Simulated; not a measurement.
# CH4FNOSi: a spread of methods and bases

Aim: run CH4FNOSi under a spread of inputs, and see what each costs and gives.

Computed with an electronic-structure code, Gaussian basis. Level: the settings change from run to run.

## 1. The molecule

The geometry comes from an earlier relaxation with PBE0-D4 in a triple-zeta def2 set; it is a stationary point, not always the lowest conformer.

SMILES `O[SiH2]/N=C/F`, 9 atoms, charge 0, spin multiplicity 1.

Atoms are counted from 1 here; the program's logs count them from 0.

Bond lengths: O1–Si2 1.636 Å, O1–H6 0.959 Å, Si2–N3 1.733 Å, Si2–H7 1.485 Å, Si2–H8 1.483 Å, N3–C4 1.234 Å, C4–F5 1.336 Å, C4–H9 1.095 Å. Angles: Si2–O1–H6 117.7°, O1–Si2–N3 109.5°, O1–Si2–H7 105.5°, O1–Si2–H8 112.4°, N3–Si2–H7 112.7°, N3–Si2–H8 105.8°, H7–Si2–H8 111.1°, Si2–N3–C4 126.7°, N3–C4–F5 121.4°, N3–C4–H9 129.6°, F5–C4–H9 109.0°.

## 2. r2SCAN0/pcseg-2

This run has multiplicity 3, atoms shaken by 0.08 Å, D4 dispersion.

Input file in.yaml:

```yaml
crystal:
  periodic: [false, false, false]
  atoms:
    - {symbol: O, position_ang: [-1.058176, 1.192750, 1.565508]}
    - {symbol: Si, position_ang: [-0.119469, -0.215604, 0.868367]}
    - {symbol: N, position_ang: [-0.334954, -0.273492, -0.758568]}
    - {symbol: C, position_ang: [0.660264, -0.132524, -1.395598]}
    - {symbol: F, position_ang: [0.724891, -0.145499, -2.738464]}
    - {symbol: H, position_ang: [-1.990127, 1.363205, 1.100888]}
    - {symbol: H, position_ang: [1.250592, -0.422116, 1.532524]}
    - {symbol: H, position_ang: [-0.991085, -1.374735, 1.390325]}
    - {symbol: H, position_ang: [1.832893, -0.226813, -1.255535]}
basis:
  gaussian: {orbitals: pcseg-2}
magnetization: {spin_polarized: true, initial_magnetization: 2}
hamiltonian: {xc: {name: r2SCAN0}, dispersion: d4}
output: {forces: true}
```

The run is started by

```bash
> dft run in.yaml --threads 2 --pin off --events-out ev --progress --plain --max-ram 4352MiB
```

Standard output, cut to the lines that bear on the results:

```text
Functional definition: r2SCAN0
  name "r2SCAN0"
  cite "Bursch, Neugebauer, Ehlert & Grimme, J. Chem. Phys. 156, 134105 (2022) doi:10.1063/5.0086040"
  cite "Furness, Kaplan, Ning, Perdew & Sun, J. Phys. Chem. Lett. 11, 8208 (2020) doi:10.1021/acs.jpclett.0c02405"
  cite "Furness, Kaplan, Ning, Perdew & Sun, J. Phys. Chem. Lett. 11, 9248 (2020) doi:10.1021/acs.jpclett.0c03077"
  parent r2scan
[...]
1124 factors; their error is unknown
[...]
mean field -15225.86978318 eV, -559.5403940667 hartree, gradient 1.8e-6 eV, S^2 2.013942; 4 other end points of the search recorded, 0 dependent functions left out
[...]
reference -15225.86979770 eV, -559.5403946002 hartree; 25, 23 occupied and 185, 187 virtual orbitals, 1124 factors
Total energy: -15225.91685039 eV, -559.5421237548 hartree
Atom 0 at    -1.058176     1.192750     1.565508 Å, force    -0.868158    -1.482616    -2.728575 eV/Å
Atom 1 at    -0.119469    -0.215604     0.868367 Å, force    -4.991113     0.988321     5.826489 eV/Å
Atom 2 at    -0.334954    -0.273492    -0.758568 Å, force    -6.764363    -2.272258     5.280230 eV/Å
Atom 3 at     0.660264    -0.132524    -1.395598 Å, force    12.202169     3.149185    -8.526847 eV/Å
Atom 4 at     0.724891    -0.145499    -2.738464 Å, force    -0.948408    -0.116582    -1.616128 eV/Å
Atom 5 at    -1.990127     1.363205     1.100888 Å, force     3.634654    -0.907121     1.565466 eV/Å
Atom 6 at     1.250592    -0.422116     1.532524 Å, force    -0.706454     0.703157    -1.040423 eV/Å
Atom 7 at    -0.991085    -1.374735     1.390325 Å, force     0.833060     0.607607    -0.215428 eV/Å
Atom 8 at     1.832893    -0.226813    -1.255535 Å, force    -2.391387    -0.669692     1.455216 eV/Å
Dipole moment:     0.158438    -0.143592    -0.049332 e Å
```

Wall time 51 s (2 threads of Arm Neoverse V1, shared host); peak memory 0.86 GiB.

Largest force 15.216 eV/Å, dipole 1.05 D, ⟨S²⟩ 2.014.

## 3. B97M-V/def2-mTZVPP

Set apart from the defaults: atoms shaken by 0.03 Å, relativity set to scalar.

Input file in.yaml:

```yaml
crystal:
  periodic: [false, false, false]
  atoms:
    - {symbol: O, position_ang: [-1.011596, 1.164746, 1.489177]}
    - {symbol: Si, position_ang: [-0.246039, -0.171777, 0.983722]}
    - {symbol: N, position_ang: [-0.241102, -0.185098, -0.810152]}
    - {symbol: C, position_ang: [0.754911, -0.218402, -1.480225]}
    - {symbol: F, position_ang: [0.685482, -0.193711, -2.807888]}
    - {symbol: H, position_ang: [-1.854627, 1.336357, 1.096423]}
    - {symbol: H, position_ang: [1.130203, -0.122620, 1.513867]}
    - {symbol: H, position_ang: [-0.997495, -1.456291, 1.289064]}
    - {symbol: H, position_ang: [1.846589, -0.328357, -1.218038]}
basis:
  gaussian: {orbitals: def2-mTZVPP}
hamiltonian: {xc: {name: B97M-V}, pseudopotentials: {relativity: scalar}}
output: {forces: true}
```

Launched as before.

Standard output, cut to the lines that bear on the results:

```text
Functional definition: B97M-V
  name "B97M-V"
  cite "Mardirossian & Head-Gordon, J. Chem. Phys. 142, 074111 (2015) doi:10.1063/1.4907719"
  cite "Becke, J. Chem. Phys. 107, 8554 (1997) doi:10.1063/1.475007"
  cite "Vydrov & Van Voorhis, J. Chem. Phys. 133, 244103 (2010) doi:10.1063/1.3521275"
  # Of w^i u^j: cxij and so on, Table III.
[...]
  gx(w, u) = cx00 + cx01*u + cx02*u^2 + (cx10 + cx11*u)*w
  gss(w, u) = css00 + css02*u^2 + css10*w + (css32*w^3 + css42*w^4)*u^2
  gos(w, u) = cos00 + cos01*u + cos03*u^3 + cos10*w + cos32*w^3*u^2
[...]
      + integral(e_c_pw_mod_opposite_spin*gos(b97_w_opposite, b97_u_opposite)) + vv10(b, c)
1117 factors; their error is unknown
[...]
mean field -15253.44819333 eV, -560.5538819463 hartree, gradient 1.8e-5 eV, S^2 0.000000; 0 other end points of the search recorded, 0 dependent functions left out
[...]
Total energy: -15253.44824485 eV, -560.5538838398 hartree
Relativity: scalar
Atom 0 at    -1.011596     1.164746     1.489177 Å, force     0.474399     0.150291     0.439306 eV/Å
Atom 1 at    -0.246039    -0.171777     0.983722 Å, force    -0.274285    -1.039574    -1.543476 eV/Å
Atom 2 at    -0.241102    -0.185098    -0.810152 Å, force    -2.223325     0.345317     2.990807 eV/Å
Atom 3 at     0.754911    -0.218402    -1.480225 Å, force     3.420631    -0.497425    -0.909125 eV/Å
Atom 4 at     0.685482    -0.193711    -2.807888 Å, force    -0.009195     0.069656    -0.954505 eV/Å
Atom 5 at    -1.854627     1.336357     1.096423 Å, force    -0.644159     0.177220    -0.240152 eV/Å
Atom 6 at     1.130203    -0.122620     1.513867 Å, force    -0.063402    -0.025805     0.133358 eV/Å
Atom 7 at    -0.997495    -1.456291     1.289064 Å, force     0.416834     0.591922     0.123850 eV/Å
Atom 8 at     1.846589    -0.328357    -1.218038 Å, force    -1.097497     0.228398    -0.040063 eV/Å
Dipole moment:     0.070611    -0.019524     0.206984 e Å
```

It took 9.5 s on 2 threads of Arm Neoverse V1, shared host.

Largest force 3.743 eV/Å, dipole 1.05 D.

## 4. B3LYP/STO-3G

Options: charge +1, multiplicity 2, restricted open-shell orbitals, atoms shaken by 0.08 Å, a grid of angular degree 11, D3(BJ) with three-body dispersion.

Input file in.yaml:

```yaml
crystal:
  periodic: [false, false, false]
  atoms:
    - {symbol: O, position_ang: [-1.028774, 1.270899, 1.494357]}
    - {symbol: Si, position_ang: [-0.206183, -0.134773, 0.949781]}
    - {symbol: N, position_ang: [-0.295320, -0.246842, -0.888497]}
    - {symbol: C, position_ang: [0.652644, -0.107280, -1.568756]}
    - {symbol: F, position_ang: [0.656135, -0.107605, -2.781512]}
    - {symbol: H, position_ang: [-1.879715, 1.308771, 1.161790]}
    - {symbol: H, position_ang: [1.278284, -0.212938, 1.512829]}
    - {symbol: H, position_ang: [-0.935557, -1.460987, 1.452321]}
    - {symbol: H, position_ang: [2.008957, -0.389232, -1.094261]}
basis:
  gaussian: {orbitals: STO-3G, final_grid: {core_spheres: 5, valence_spheres: 4, degree: 11}}
total_charge: 1
magnetization: {spin_polarized: false, initial_magnetization: 1}
hamiltonian: {xc: {name: B3LYP}, dispersion: d3bjatm}
```

The command is unchanged.

Standard output, cut to the lines that bear on the results:

```text
Functional definition: B3LYP
  name "B3LYP"
  cite "Stephens, Devlin, Chabalowski & Frisch, J. Phys. Chem. 98, 11623 (1994) doi:10.1021/j100096a001"
  cite "Becke, Phys. Rev. A 38, 3098 (1988) doi:10.1103/PhysRevA.38.3098"
  cite "Lee, Yang & Parr, Phys. Rev. B 37, 785 (1988) doi:10.1103/PhysRevB.37.785"
  cite "Vosko, Wilk & Nusair, Can. J. Phys. 58, 1200 (1980) doi:10.1139/p80-159"
[...]
436 factors; integrals over basis functions are off by at most 3.6e-5 eV
[...]
mean field -15030.60589378 eV, -552.3645784858 hartree, gradient 9.3e-6 eV, S^2 0.750000; 4 other end points of the search recorded, 0 dependent functions left out
reference -15030.60618990 eV, -552.3645893680 hartree; 24, 23 occupied and 9, 10 virtual orbitals, 436 factors
Total energy: -15030.91007221 eV, -552.3757568368 hartree
```

It took 1.8 s on 2 threads of Arm Neoverse V1, shared host.

## 5. BLYP/def2-TZVP

This run has multiplicity 3.

Input file in.yaml:

```yaml
crystal:
  periodic: [false, false, false]
  atoms:
    - {symbol: O, position_ang: [-1.008232, 1.163570, 1.481955]}
    - {symbol: Si, position_ang: [-0.245830, -0.176827, 0.934713]}
    - {symbol: N, position_ang: [-0.220744, -0.160660, -0.797651]}
    - {symbol: C, position_ang: [0.777136, -0.209262, -1.521695]}
    - {symbol: F, position_ang: [0.674086, -0.177891, -2.853446]}
    - {symbol: H, position_ang: [-1.885693, 1.346622, 1.142162]}
    - {symbol: H, position_ang: [1.114714, -0.128183, 1.527089]}
    - {symbol: H, position_ang: [-0.951377, -1.423502, 1.317478]}
    - {symbol: H, position_ang: [1.834539, -0.280069, -1.247705]}
basis:
  gaussian: {orbitals: def2-TZVP}
magnetization: {spin_polarized: true, initial_magnetization: 2}
hamiltonian: {xc: {name: BLYP}}
output: {forces: true}
```

Same command.

Standard output, cut to the lines that bear on the results:

```text
Functional definition: BLYP
  name "BLYP"
  cite "Becke, Phys. Rev. A 38, 3098 (1988) doi:10.1103/PhysRevA.38.3098"
  cite "Lee, Yang & Parr, Phys. Rev. B 37, 785 (1988) doi:10.1103/PhysRevB.37.785"
[...]
1070 factors; their error is unknown
[...]
mean field -15232.23154469 eV, -559.7741844901 hartree, gradient 7.4e-6 eV, S^2 2.004261; 6 other end points of the search recorded, 0 dependent functions left out
[...]
reference -15232.23188548 eV, -559.7741970138 hartree; 25, 23 occupied and 160, 162 virtual orbitals, 1070 factors
Total energy: -15232.23188548 eV, -559.7741970138 hartree
Atom 0 at    -1.008232     1.163570     1.481955 Å, force     0.332816     0.410067     0.700063 eV/Å
Atom 1 at    -0.245830    -0.176827     0.934713 Å, force    -1.481989    -0.530133     0.183000 eV/Å
Atom 2 at    -0.220744    -0.160660    -0.797651 Å, force    -4.358901     0.216857     5.637055 eV/Å
Atom 3 at     0.777136    -0.209262    -1.521695 Å, force     6.571057    -0.370306    -4.467997 eV/Å
Atom 4 at     0.674086    -0.177891    -2.853446 Å, force    -0.460230    -0.043642    -2.385543 eV/Å
Atom 5 at    -1.885693     1.346622     1.142162 Å, force    -0.611045     0.184551    -0.164284 eV/Å
Atom 6 at     1.114714    -0.128183     1.527089 Å, force     0.231297    -0.033359    -0.361505 eV/Å
Atom 7 at    -0.951377    -1.423502     1.317478 Å, force    -0.042510    -0.015753     0.245575 eV/Å
Atom 8 at     1.834539    -0.280069    -1.247705 Å, force    -0.180494     0.181718     0.613636 eV/Å
Dipole moment:    -0.082919    -0.063706     0.244693 e Å
```

Wall time 11 s (2 threads of Arm Neoverse V1, shared host).

Largest force 7.955 eV/Å, dipole 1.28 D, ⟨S²⟩ 2.004.

## 6. B97/def2-mTZVPP

Edit in.yaml of step 5 so:

```diff
@@ -13,5 +13,4 @@
 basis:
-  gaussian: {orbitals: def2-TZVP}
-magnetization: {spin_polarized: true, initial_magnetization: 2}
-hamiltonian: {xc: {name: BLYP}}
+  gaussian: {orbitals: def2-mTZVPP}
+hamiltonian: {xc: {name: B97}}
 output: {forces: true}
```

The command is unchanged.

Standard output, cut to the lines that bear on the results:

```text
Functional definition: B97
  name "B97"
  cite "Becke, J. Chem. Phys. 107, 8554 (1997) doi:10.1063/1.475007"
[...]
      + integral(e_c_pw_opposite_spin*poly(b97_u_opposite, cos0, cos1, cos2))
1122 factors; their error is unknown
[...]
mean field -15234.42939062 eV, -559.8549538383 hartree, gradient 4.9e-5 eV, S^2 0.000000; 0 other end points of the search recorded, 0 dependent functions left out
[...]
reference -15234.42941291 eV, -559.8549546572 hartree; 24, 24 occupied and 114, 114 virtual orbitals, 1122 factors
Total energy: -15234.42941291 eV, -559.8549546572 hartree
Atom 0 at    -1.008232     1.163570     1.481955 Å, force    -0.092780     0.353732     0.199757 eV/Å
Atom 1 at    -0.245830    -0.176827     0.934713 Å, force     0.214068    -0.429503     0.209518 eV/Å
Atom 2 at    -0.220744    -0.160660    -0.797651 Å, force    -0.388271     0.023585    -0.013721 eV/Å
Atom 3 at     0.777136    -0.209262    -1.521695 Å, force     0.411473    -0.031449     0.178281 eV/Å
Atom 4 at     0.674086    -0.177891    -2.853446 Å, force    -0.025540     0.011973    -0.545466 eV/Å
Atom 5 at    -1.885693     1.346622     1.142162 Å, force    -0.145058     0.049177    -0.031570 eV/Å
Atom 6 at     1.114714    -0.128183     1.527089 Å, force    -0.029943     0.001541    -0.001469 eV/Å
Atom 7 at    -0.951377    -1.423502     1.317478 Å, force     0.015357     0.023162     0.003714 eV/Å
Atom 8 at     1.834539    -0.280069    -1.247705 Å, force     0.040695    -0.002217     0.000956 eV/Å
Dipole moment:     0.105364    -0.070236     0.107228 e Å
```

It took 6 s on 2 threads of Arm Neoverse V1, shared host.

Largest force 0.546 eV/Å, dipole 0.80 D.

(Continued in part 2 of 2.)
